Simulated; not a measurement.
# VMo3S8: a closer look at a trial structure, part 2 of 4

Aim: for this structure of VMo3S8, see whether it has a gap, which orbitals make up the states near it and how charge is shared, tighten the relaxation, test it by its phonons and repeat the electronic structure at other levels of theory.

DFT PBE, scalar-relativistic, plane waves, PAW. The steps go on from the part before.

### 3 Tight relaxation for the response runs, on the response runs' mesh and smearing

Contents of input.yaml:

```yaml
crystal:
  lattice:
    - [3.1882116528, 1.840714856, 7.4971220567]
    - [-3.1882116528, 1.840714856, 7.4971220567]
    - [0.0, -3.681429712, 7.4971220567]
  atoms:
    - { symbol: V, position: [0.5, 0.5, 0.5] }
    - { symbol: Mo, position: [0.5, 0.0, 0.0] }
    - { symbol: Mo, position: [0.0, 0.5, 0.0] }
    - { symbol: Mo, position: [0.0, 0.0, 0.5] }
    - { symbol: S, position: [0.5938576968, 0.1061886195, 0.5938576968] }
    - { symbol: S, position: [0.5938576968, 0.5938576968, 0.1061886195] }
    - { symbol: S, position: [0.1061886195, 0.5938576968, 0.5938576968] }
    - { symbol: S, position: [0.0964037161, 0.0964037161, 0.0964037161] }
    - { symbol: S, position: [0.4061423032, 0.8938113805, 0.4061423032] }
    - { symbol: S, position: [0.4061423032, 0.4061423032, 0.8938113805] }
    - { symbol: S, position: [0.8938113805, 0.4061423032, 0.4061423032] }
    - { symbol: S, position: [0.9035962839, 0.9035962839, 0.9035962839] }
basis:
  ecutwfc: 420
kpoints:
  mp_grid: { grid: [6, 6, 6] }
hamiltonian:
  xc: pbe
scf:
  occupations: { method: fermi_dirac, width: 0.15 }
output:
  forces: true
  stress: true
  eigenvalues: true
  write_density: true
  write_potential: true
  elf: true
  volumetric_format: npy
relax:
  adjacent_minimum: "off"
  f_tol: 0.001
  max_steps: 60
  cell: { stress_tol: 0.01 }
```

Run with:

```bash
> dft run input.yaml --threads 4 --pin off --max-ram 8192MiB --backend cpu --events-out ev --progress --plain --runs-dir out
```

Standard output:

```text
Warning: RAYON_NUM_THREADS=4 ignored (pool sized by the plan → 4); use --threads N
band count auto-derived: 65 (N_el = 103.0; filled up to band 52; 64 by the electrons, moments and atoms)
[... 10 set-up lines as earlier in the session ...]
Crystal: 12 atoms, lattice volume = 263.985 Å³
Basis set: ecut = 420 eV, 5197 PW (Γ), exchange–correlation on 120×120×120 points (8 copies of the dense FFT grid, shifted against one another)
Bands: 65, of which v1, the nominal top of the filled ones, is band 52 counted from 1 (51 counted from 0)
[... 2 set-up lines as earlier in the session ...]
k-points: 32 of 216
[... 10 set-up lines as earlier in the session ...]
SCF iter   1: F=—  HF=-25005.367330 eV  |F-HF|=—  |Δ(HF+E_count)|=         —  Δρ=8.13e-3  dr2=2.42e-1  ethr=1.77e-3  ⟨swp⟩=7.5  Hψ=9138  notcnv=0
preconditioner: auto → LDOS  [metal: Δε(μ)=0.213 eV  Ē_g=7.243 eV  σ=0.150 eV  W_gap=0.32  n_scr=58 (ndim 8)  ℏωp=19.3 eV  f_vac=0.192  D(μ)=4.31/eV (n_scr^D=22)  β→1.0]
SCF iter   2: F=—  HF=-25005.366956 eV  |F-HF|=—  |Δ(HF+E_count)|=   3.74e-4  Δρ=6.67e-3  dr2=2.01e-1  ethr=2.35e-4  ⟨swp⟩=2.8  Hψ=4022  notcnv=0
SCF iter   3: F=—  HF=-25005.352379 eV  |F-HF|=—  |Δ(HF+E_count)|=   1.46e-2  Δρ=1.26e-3  dr2=6.26e-3  ethr=1.95e-4  ⟨swp⟩=2.0  Hψ=2284  notcnv=0
SCF iter   4: F=—  HF=-25005.352217 eV  |F-HF|=—  |Δ(HF+E_count)|=   1.62e-4  Δρ=1.79e-4  dr2=7.41e-5  ethr=6.08e-6  ⟨swp⟩=2.1  Hψ=2607  notcnv=0
SCF iter   5: F=—  HF=-25005.352448 eV  |F-HF|=—  |Δ(HF+E_count)|=   2.31e-4  Δρ=3.68e-5  dr2=3.35e-6  ethr=7.19e-8  ⟨swp⟩=2.1  Hψ=3436  notcnv=0
SCF iter   6: F=—  HF=-25005.352448 eV  |F-HF|=—  |Δ(HF+E_count)|=   5.34e-7  Δρ=1.07e-5  dr2=3.19e-7  ethr=3.25e-9  ⟨swp⟩=2.0  Hψ=3676  notcnv=0
SCF iter   7: F=-25005.352448 eV  HF=-25005.352448 eV  |F-HF|=8.09e-9  |Δ(HF+E_count)|=   1.08e-8  Δρ=3.03e-6  dr2=2.61e-8  ethr=9.71e-11  ⟨swp⟩=11.5  Hψ=15832  notcnv=0
SCF 1 converged in 7 iterations: F = -25005.352448 eV  dr2 = 2.61e-8
relax step   1: F+E_penalty+E_count = -25005.35244824 eV  Δ(F+E_penalty+E_count) = +0.000e0 eV  max|allowed force component| = 3.980e-2 eV/Å  Δτ_max = 0.0000 Å  P = +0.184 GPa  Ω = 263.985 Å³  (7 SCF iters, dr2 threshold 1.00e-7 eV, accepted)
Crystal: 12 atoms, lattice volume = 264.709 Å³
Initial density: handed on by an earlier stage of this run
Initial wavefunctions: those handed on with the density
iter 1 solved again at ethr=4.20e-6 eV; its pass at ethr=3.10e-3 eV (dr2=4.33e-3 eV) is discarded
SCF iter   1: F=—  HF=-25005.352769 eV  |F-HF|=—  |Δ(HF+E_count)|=         —  Δρ=8.06e-4  dr2=4.02e-3  ethr=4.20e-6  ⟨swp⟩=2.0  Hψ=8826  notcnv=0
preconditioner: auto → LDOS  [metal: Δε(μ)=0.002 eV  Ē_g=7.244 eV  σ=0.150 eV  W_gap=0.00  n_scr=58 (ndim 8)  ℏωp=19.2 eV  f_vac=0.194  D(μ)=4.37/eV (n_scr^D=22)  β→1.0]
SCF iter   2: F=—  HF=-25005.352887 eV  |F-HF|=—  |Δ(HF+E_count)|=   1.18e-4  Δρ=1.07e-3  dr2=6.24e-3  ethr=3.90e-6  ⟨swp⟩=2.0  Hψ=2958  notcnv=0
SCF iter   3: F=—  HF=-25005.352466 eV  |F-HF|=—  |Δ(HF+E_count)|=   4.21e-4  Δρ=1.01e-4  dr2=5.92e-5  ethr=3.90e-6  ⟨swp⟩=1.0  Hψ=2080  notcnv=0
SCF iter   4: F=—  HF=-25005.352725 eV  |F-HF|=—  |Δ(HF+E_count)|=   2.59e-4  Δρ=1.91e-5  dr2=2.86e-6  ethr=5.75e-8  ⟨swp⟩=2.2  Hψ=3211  notcnv=0
SCF iter   5: F=-25005.352725 eV  HF=-25005.352725 eV  |F-HF|=2.80e-9  |Δ(HF+E_count)|=   4.33e-7  Δρ=3.70e-6  dr2=2.02e-8  ethr=1.10e-10  ⟨swp⟩=8.3  Hψ=16583  notcnv=0
SCF 2 converged in 5 iterations: F = -25005.352725 eV  dr2 = 2.02e-8
relax step   2: F+E_penalty+E_count = -25005.35272492 eV  Δ(F+E_penalty+E_count) = -2.767e-4 eV  max|allowed force component| = 5.337e-3 eV/Å  Δτ_max = 0.0015 Å  P = -0.049 GPa  Ω = 264.709 Å³  energy of the carried Pulay correction = -7.261e-5 eV  (5 SCF iters, dr2 threshold 1.13e-7 eV, accepted)
Crystal: 12 atoms, lattice volume = 264.323 Å³
iter 1 solved again at ethr=5.41e-7 eV; its pass at ethr=3.10e-3 eV (dr2=5.57e-4 eV) is discarded
SCF iter   1: F=—  HF=-25005.352623 eV  |F-HF|=—  |Δ(HF+E_count)|=         —  Δρ=2.97e-4  dr2=5.35e-4  ethr=5.41e-7  ⟨swp⟩=2.5  Hψ=8596  notcnv=0
preconditioner: auto → LDOS  [metal: Δε(μ)=0.209 eV  Ē_g=7.243 eV  σ=0.150 eV  W_gap=0.31  n_scr=58 (ndim 8)  ℏωp=19.2 eV  f_vac=0.193  D(μ)=4.35/eV (n_scr^D=22)  β→1.0]
SCF iter   2: F=—  HF=-25005.352662 eV  |F-HF|=—  |Δ(HF+E_count)|=   3.88e-5  Δρ=3.76e-4  dr2=8.16e-4  ethr=5.20e-7  ⟨swp⟩=2.0  Hψ=2970  notcnv=0
SCF iter   3: F=—  HF=-25005.352601 eV  |F-HF|=—  |Δ(HF+E_count)|=   6.12e-5  Δρ=2.58e-5  dr2=2.55e-6  ethr=5.20e-7  ⟨swp⟩=1.4  Hψ=2314  notcnv=0
SCF iter   4: F=—  HF=-25005.352849 eV  |F-HF|=—  |Δ(HF+E_count)|=   2.49e-4  Δρ=1.08e-5  dr2=7.01e-7  ethr=2.48e-9  ⟨swp⟩=2.0  Hψ=3389  notcnv=0
SCF iter   5: F=-25005.352849 eV  HF=-25005.352849 eV  |F-HF|=6.27e-9  |Δ(HF+E_count)|=   1.15e-7  Δρ=1.99e-6  dr2=1.15e-8  ethr=1.18e-11  ⟨swp⟩=7.7  Hψ=15528  notcnv=0
SCF 3 converged in 5 iterations: F = -25005.352849 eV  dr2 = 1.15e-8
relax step   3: F+E_penalty+E_count = -25005.35284936 eV  Δ(F+E_penalty+E_count) = -1.244e-4 eV  max|allowed force component| = 8.216e-4 eV/Å  Δτ_max = 0.0016 Å  P = -0.006 GPa  Ω = 264.323 Å³  energy of the carried Pulay correction = -3.394e-5 eV  (5 SCF iters, dr2 threshold 1.22e-8 eV, accepted)
[... 11 lines left out ...]
relax step   4: F+E_penalty+E_count = -25005.35292251 eV  Δ(F+E_penalty+E_count) = -7.314e-5 eV  max|allowed force component| = 1.598e-3 eV/Å  Δτ_max = 0.0025 Å  P = -0.006 GPa  Ω = 263.915 Å³  energy of the carried Pulay correction = +7.074e-6 eV  (7 SCF iters, dr2 threshold 4.01e-10 eV, accepted)
[... 12 lines left out ...]
relax step   5: F+E_penalty+E_count = -25005.35306894 eV  Δ(F+E_penalty+E_count) = -1.464e-4 eV  max|allowed force component| = 2.373e-3 eV/Å  Δτ_max = 0.0065 Å  P = +0.000 GPa  Ω = 262.839 Å³  energy of the carried Pulay correction = +1.154e-4 eV  (7 SCF iters, dr2 threshold 5.32e-10 eV, accepted)
[... 9 lines left out ...]
relax step   6: F+E_penalty+E_count = -25005.35307171 eV  Δ(F+E_penalty+E_count) = -2.762e-6 eV  max|allowed force component| = 6.412e-4 eV/Å  Δτ_max = 0.0002 Å  P = -0.000 GPa  Ω = 262.826 Å³  energy of the carried Pulay correction = +1.167e-4 eV  (5 SCF iters, dr2 threshold 3.52e-10 eV, accepted)
Initial wavefunctions: pseudopotential atomic-orbital guess (no wavefunctions were taken with the density)
iter 1 solved again at ethr=4.71e-7 eV; its pass at ethr=3.10e-3 eV (dr2=4.85e-4 eV) is discarded
SCF iter   1: F=—  HF=-25005.352937 eV  |F-HF|=—  |Δ(HF+E_count)|=         —  Δρ=1.66e-5  dr2=3.52e-8  ethr=4.71e-7  ⟨swp⟩=4.2  Hψ=14452  notcnv=0
eigensolver tolerance schedule: the retry pair's looser diagonalisation over-reported the residual by 13795.60 of it (diagonalisation noise at an unbounded share of the residual, at the tolerance the schedule requests for it); recorded, not acted on — ethr = c·dr2/N_el stays at c = 1.0e-1
SCF iter   2: F=—  HF=-25005.352957 eV  |F-HF|=—  |Δ(HF+E_count)|=   1.97e-5  Δρ=4.28e-6  dr2=8.15e-8  ethr=3.41e-11  ⟨swp⟩=3.9  Hψ=6287  notcnv=0
SCF iter   3: F=—  HF=-25005.352957 eV  |F-HF|=—  |Δ(HF+E_count)|=   1.98e-9  Δρ=2.02e-6  dr2=1.65e-8  ethr=3.41e-11  ⟨swp⟩=2.1  Hψ=2592  notcnv=0
SCF iter   4: F=—  HF=-25005.352957 eV  |F-HF|=—  |Δ(HF+E_count)|=   3.80e-9  Δρ=3.95e-7  dr2=6.39e-10  ethr=1.60e-11  ⟨swp⟩=1.0  Hψ=2080  notcnv=0
SCF iter   5: F=—  HF=-25005.352957 eV  |F-HF|=—  |Δ(HF+E_count)|=   3.45e-9  Δρ=1.31e-7  dr2=7.14e-11  ethr=1.00e-12  ⟨swp⟩=1.2  Hψ=2152  notcnv=0
SCF iter   6: F=-25005.352957 eV  HF=-25005.352957 eV  |F-HF|=0.00e0  |Δ(HF+E_count)|=  1.46e-10  Δρ=1.91e-8  dr2=1.98e-12  ethr=1.00e-12  ⟨swp⟩=6.0  Hψ=10175  notcnv=0
SCF 7 converged in 6 iterations: F = -25005.352957 eV  dr2 = 1.98e-12
relax step   7: F+E_penalty+E_count = -25005.35295701 eV  Δ(F+E_penalty+E_count) = +1.147e-4 eV  max|allowed force component| = 6.362e-4 eV/Å  Δτ_max = 0.0000 Å  P = -0.001 GPa  Ω = 262.826 Å³  stress off target by 2.27e-3 GPa  SCF on the basis re-selected at this cell (its energy is not comparable with the rows above)  (6 SCF iters)
basis re-selected at this cell: Δ(F+E_penalty+E_count) = +1.147e-4 eV, ΔP = -0.000 GPa vs the last step (what re-selecting the basis moved, of the pressure what is left beyond the Pulay correction that the steps carried, after the strain that the cell walked since its last selection, with what the two solves' SCF thresholds leave and, on support functions, any second-order correction that the steps lacked; it is no measure of the basis error at this ecutwfc). This SCF's stress stands 2.27e-3 GPa from its target on what of the cell is left free (relax.cell.stress_tol is 1.00e-2 GPa) and its largest allowed force component is 6.36e-4 eV/Å (relax.f_tol is 1.00e-3 eV/Å): within both
SCF converged after 6 iterations
Free energy (F): -25005.352957 eV
Harris-Foulkes:  -25005.352957 eV  (|F-HF|=0.00e0)
Internal energy: -25004.987067 eV  (E = F + TS)
E sigma→0 (E₀):  -25005.170012 eV
Entropy (-TS):   -0.365890 eV (-30.491 meV/atom)
Fermi energy:    7.510266 eV
--- Per-component energies (eV) ---
  E_band       = -998.444718
  E_kinetic    = 2511.390603
  E_local      = -11823.261259  (includes V_loc(G=0)·N_el)
  E_nonlocal   = 608.361948
  E_hartree    = 4961.063975
  E_xc         = -1456.905509
  E_vxc        = -1550.768935  (∫ρ·V_xc dr)
  E_paw        = -15517.010729  (= ΣΔE_a)
  E_vpaw       = -666.295503  (= ΣTr[D̂ρ^β])
  E_aug_tail   = 0.000416  (compensation charges beyond the density's cutoff)
  E_ewald      = -4288.626512
  E_smearing   = -0.365890  (= −TS)
  E_closure    = -0.000000  (closes the sum)
  Σ components = -25005.352957   (vs F -25005.352957, Δ=0.00e0)
--- Forces (eV/Å), atoms counted from 1 ---
  atom   1  V     -0.00000000     0.00000000    -0.00000000
  atom   2  Mo     0.00000000    -0.00000000     0.00000000
  atom   3  Mo     0.00000000    -0.00000000    -0.00000000
  atom   4  Mo     0.00000000    -0.00000000    -0.00000000
  atom   5  S     -0.00055099     0.00031812     0.00009439
  atom   6  S      0.00000000    -0.00063623     0.00009439
  atom   7  S      0.00055099     0.00031812     0.00009439
  atom   8  S      0.00000000    -0.00000000     0.00050727
  atom   9  S      0.00055099    -0.00031812    -0.00009439
  atom  10  S      0.00000000     0.00063623    -0.00009439
  atom  11  S     -0.00055099    -0.00031812    -0.00009439
  atom  12  S      0.00000000     0.00000000    -0.00050727
  max |Σ_I F_I| component: 2.17e-18 eV/Å
--- Stress (GPa, compression-positive) ---
        0.000372      -0.000000       0.000000
       -0.000000       0.000372       0.000000
        0.000000       0.000000      -0.002273
  P = ⅓ Tr σ = -0.0005 GPa (-0.005 kbar)
--- Band table (eV; the first three rows and the last of 32) ---
  k-point 0: bands = ["-57.2989", "-54.1296", "-54.1027", "-54.1027", "-31.2266", "-31.2266", "-31.0120", "-28.4740", "-28.3486", "-28.3486", "-28.1863", "-28.1567", "-28.1479", "-28.1479", "-28.1017", "-28.1017", "-7.1197", "-5.9474", "-5.6175", "-5.4233", "-5.4233", "-4.8599", "-4.8493", "-4.8493", "0.8924", "0.9448", "0.9448", "1.3913", "2.4302", "2.5022", "2.5022", "2.9090", "3.0647", "3.0647", "3.6509", "3.8155", "3.8155", "4.2157", "4.2157", "4.9389", "4.9389", "4.9693", "5.1515", "5.7578", "5.8268", "5.8268", "6.0559", "6.0559", "6.1392", "6.8898", "6.9474", "6.9474", "7.5179", "7.5179", "8.5330", "8.5330", "8.7249", "9.1848", "9.4051", "9.4051", "10.5997", "10.5997", "10.9335", "10.9335", "11.2167"]
  k-point 1: bands = ["-57.2989", "-54.1280", "-54.1043", "-54.1027", "-31.2264", "-31.2260", "-31.0120", "-28.4579", "-28.3466", "-28.3372", "-28.1946", "-28.1674", "-28.1536", "-28.1514", "-28.1055", "-28.1020", "-7.0136", "-5.9179", "-5.6219", "-5.4431", "-5.3915", "-5.0387", "-4.9024", "-4.8970", "1.0855", "1.1240", "1.2679", "1.5274", "2.3098", "2.3941", "2.3952", "3.1190", "3.2056", "3.2767", "3.5558", "3.6675", "3.8499", "3.9914", "4.2536", "4.8517", "4.8952", "4.9333", "5.0796", "5.1805", "5.3809", "5.8825", "6.0325", "6.2300", "6.4587", "6.6329", "6.6847", "6.9154", "7.7638", "7.8955", "8.5131", "8.5189", "8.6684", "9.0890", "9.1929", "9.3344", "10.2909", "10.5159", "10.6116", "10.7994", "10.9982"]
  k-point 2: bands = ["-57.2989", "-54.1239", "-54.1084", "-54.1027", "-31.2260", "-31.2248", "-31.0120", "-28.4218", "-28.3332", "-28.3062", "-28.2220", "-28.2201", "-28.1560", "-28.1455", "-28.1143", "-28.1024", "-6.7110", "-5.8758", "-5.7569", "-5.4137", "-5.3820", "-5.3022", "-5.0183", "-5.0168", "1.5563", "1.5631", "1.8881", "1.9805", "2.2916", "2.2927", "2.4513", "3.0439", "3.2158", "3.3412", "3.3810", "3.7085", "3.8409", "3.9571", "4.1667", "4.2000", "4.4543", "4.7545", "4.8561", "4.9048", "5.0706", "5.6864", "5.8845", "6.0532", "6.0733", "6.8029", "7.2149", "7.2435", "8.0496", "8.2885", "8.3295", "8.3435", "8.5331", "8.7781", "8.9647", "9.2825", "9.8143", "10.1413", "10.1886", "10.4696", "10.6866"]
  k-point 31: bands = ["-57.2989", "-54.1296", "-54.1027", "-54.1027", "-31.2266", "-31.2266", "-31.0120", "-28.4740", "-28.3485", "-28.3485", "-28.1863", "-28.1567", "-28.1479", "-28.1479", "-28.1017", "-28.1017", "-7.1005", "-5.9803", "-5.6029", "-5.4095", "-5.4095", "-4.8804", "-4.8671", "-4.8671", "0.8777", "0.9268", "0.9268", "1.5613", "2.4609", "2.5328", "2.5328", "3.0170", "3.1536", "3.1536", "3.6473", "3.8123", "3.8123", "4.2189", "4.2189", "4.5666", "4.7544", "4.7544", "4.8201", "5.8496", "5.9031", "5.9031", "6.0677", "6.0677", "6.1523", "6.9491", "6.9491", "7.2411", "7.5278", "7.5278", "8.5330", "8.5330", "8.7248", "9.1570", "9.3588", "9.3588", "10.5995", "10.5995", "10.9034", "10.9034", "11.1776"]
--- Relaxed structure (6 steps of the walk, 6 accepted, 1 SCFs on fresh bases) ---
  F+E_penalty+E_count = -25005.35295701 eV   max|allowed force component| = 6.362e-4 eV/Å   (the final SCF, on the basis selected at the relaxed cell)
  cell:  # Å, volume = 262.8258 Å³
    - [3.1919720768266253, 1.8428859378016205, 7.446619057931536]
    - [-3.1919720768266253, 1.8428859378016205, 7.446619057931536]
    - [8.185846539213392e-34, -3.685771875603241, 7.446619057931536]
  atoms:
    - { symbol: V, position: [0.5, 0.5, 0.5] }
    - { symbol: Mo, position: [0.5, -5.551115123125783e-17, -2.7755575615628914e-17] }
    - { symbol: Mo, position: [-5.551115123125783e-17, 0.5, -2.7755575615628914e-17] }
    - { symbol: Mo, position: [-2.7755575615628914e-17, -2.7755575615628914e-17, 0.5] }
    - { symbol: S, position: [0.5934841952724719, 0.10569413382907072, 0.5934841952724719] }
    - { symbol: S, position: [0.5934841952724719, 0.5934841952724719, 0.10569413382907072] }
    - { symbol: S, position: [0.10569413382907072, 0.5934841952724719, 0.5934841952724719] }
    - { symbol: S, position: [0.09587780278978988, 0.09587780278978988, 0.09587780278978988] }
    - { symbol: S, position: [0.40651580472752813, 0.8943058661709293, 0.40651580472752813] }
    - { symbol: S, position: [0.40651580472752813, 0.40651580472752813, 0.8943058661709293] }
    - { symbol: S, position: [0.8943058661709293, 0.40651580472752813, 0.40651580472752813] }
    - { symbol: S, position: [0.9041221972102101, 0.9041221972102101, 0.9041221972102101] }
```

It took 3.2 min on 4 threads of Intel Xeon at 2.50GHz (Skylake/Cascade Lake), shared host; peak memory 1.1 GiB.

Step by step:

```csv
step,energy from step 1 (eV/cell),largest force component (eV/Å),pressure (GPa),volume (Å³)
1,0.0000,0.0398,0.18,263.99
2,-0.0003,0.0053,-0.05,264.71
3,-0.0004,0.0008,-0.01,264.32
4,-0.0005,0.0016,-0.01,263.91
5,-0.0006,0.0024,0.00,262.84
6,-0.0006,0.0006,0.00,262.83
7,-0.0005,0.0006,0.00,262.83
```

Step 1 is the start. Step 7 repeats the geometry before it on a plane-wave basis chosen anew for that cell, so its energy need not be comparable with the rows above.

Lengths and angles in the start's conventional setting:

|  | before | after | change |
| --- | --- | --- | --- |
| a (Å) | 6.376 | 6.384 | +0.1 % |
| b (Å) | 6.376 | 6.384 | +0.1 % |
| c (Å) | 22.491 | 22.340 | -0.7 % |
| volume (Å³/atom) | 22.00 | 21.90 | -0.4 % |
| shortest distance (Å) | 2.369 | 2.370 | +0.1 % |
| space group (0.01 Å) | R-3m | R-3m | same |

The run keeps the 12 symmetry operations of the start, so it could not have lowered the symmetry.

The maps below are laid out on this run's own conventional cell (a, b, c = 6.384, 6.384, 22.340 Å).

Density in a lattice plane of the grid's cell (edges 6.38 and 22.34 Å, at 0.000 of the third edge), which holds V and Mo and S.

Ten even steps from '0' (0.00 e/Å³) to '9' (16.72 e/Å³):
```
000000
000000
000000
000000
000000
000000
000000
000000
000000
900300
000000
000000
000000
000000
000000
000000
000000
000000
000000
000000
```
Columns run along the first of these edges and rows up along the second, over one cell in 6 and 20 even steps from the bottom left corner. Atoms in the plane (fractional): V at (1.00, 0.50), Mo at (0.50, 0.50), S at (0.50, 0.10), S at (1.00, 0.10), S at (0.50, 0.90), S at (1.00, 0.90).

ELF in the same plane.

Ten even steps from ' ' (0.00) to '@' (0.94):
```
@@====@@====
  ####  ####
++..::**::..
..----  ----
  ####  ####
  ..::  ::..
            
  ****  ****
..##**::**##
##..::::::..
..##**::**##
  ****  ****
            
  ..::  ::..
  ####  ####
..----  ----
++..::**::..
  ####  ####
@@====@@====
            
```
Columns run along the first of these edges and rows up along the second, over one cell in 6 and 20 even steps from the bottom left corner. Atoms in the plane (fractional): V at (1.00, 0.50), Mo at (0.50, 0.50), S at (0.50, 0.10), S at (1.00, 0.10), S at (0.50, 0.90), S at (1.00, 0.90).

Both are smooth fields of the valence electrons: close to the nuclei they are not physical.

The highest ELF values outside the cores: 0.95 beside S, off the lines to its neighbours, 0.9 Å from S; 0.85 on the S–V line, 0.8 Å from S; 0.85 in the shell around S, 0.7 Å from S.

### 4 A further run, with the input changed

Contents of input.yaml:

```yaml
crystal:
  lattice:
    - [3.1919720768, 1.8428859378, 7.4466190579]
    - [-3.1919720768, 1.8428859378, 7.4466190579]
    - [0.0, -3.6857718756, 7.4466190579]
  atoms:
    - { symbol: V, position: [0.5, 0.5, 0.5] }
    - { symbol: Mo, position: [0.5, 0.0, 0.0] }
    - { symbol: Mo, position: [0.0, 0.5, 0.0] }
    - { symbol: Mo, position: [0.0, 0.0, 0.5] }
    - { symbol: S, position: [0.5934841953, 0.1056941338, 0.5934841953] }
    - { symbol: S, position: [0.5934841953, 0.5934841953, 0.1056941338] }
    - { symbol: S, position: [0.1056941338, 0.5934841953, 0.5934841953] }
    - { symbol: S, position: [0.0958778028, 0.0958778028, 0.0958778028] }
    - { symbol: S, position: [0.4065158047, 0.8943058662, 0.4065158047] }
    - { symbol: S, position: [0.4065158047, 0.4065158047, 0.8943058662] }
    - { symbol: S, position: [0.8943058662, 0.4065158047, 0.4065158047] }
    - { symbol: S, position: [0.9041221972, 0.9041221972, 0.9041221972] }
basis:
  ecutwfc: 420
kpoints:
  mp_grid: { grid: [6, 6, 6] }
hamiltonian:
  xc: pbe
scf:
  occupations: { method: fermi_dirac, width: 0.15 }
output:
  forces: true
  eigenvalues: true
  stress: true
total_charge: -1
```

Run with:

```bash
> dft run input.yaml --threads 4 --pin off --max-ram 8192MiB --backend cpu --events-out ev --progress --plain --runs-dir out
```

Standard output, cut to the lines that bear on the results:

```text
Warning: RAYON_NUM_THREADS=4 ignored (pool sized by the plan → 4); use --threads N
band count auto-derived: 66 (N_el = 104.0; filled up to band 52; 64 by the electrons, moments and atoms)
[...]
[... 3 set-up lines as earlier in the session ...]
[...]
  atom   5  S      0.00504760    -0.00291423    -0.05665092
  atom   6  S     -0.00000000     0.00582847    -0.05665092
  atom   7  S     -0.00504760    -0.00291423    -0.05665092
  atom   8  S      0.00000000     0.00000000    -0.10044230
[...]
--- Stress (GPa, compression-positive) ---
       -0.015169       0.000000       0.000000
        0.000000      -0.015169      -0.000000
        0.000000      -0.000000      -0.155203
  P = ⅓ Tr σ = -0.0618 GPa (-0.618 kbar)
--- Band table (eV; the first three rows and the last of 32) ---
[...]
```

It took 29 s on 4 threads of Intel Xeon at 2.50GHz (Skylake/Cascade Lake), shared host; peak memory 1.1 GiB.

(Part 2 of 4 ends here.)
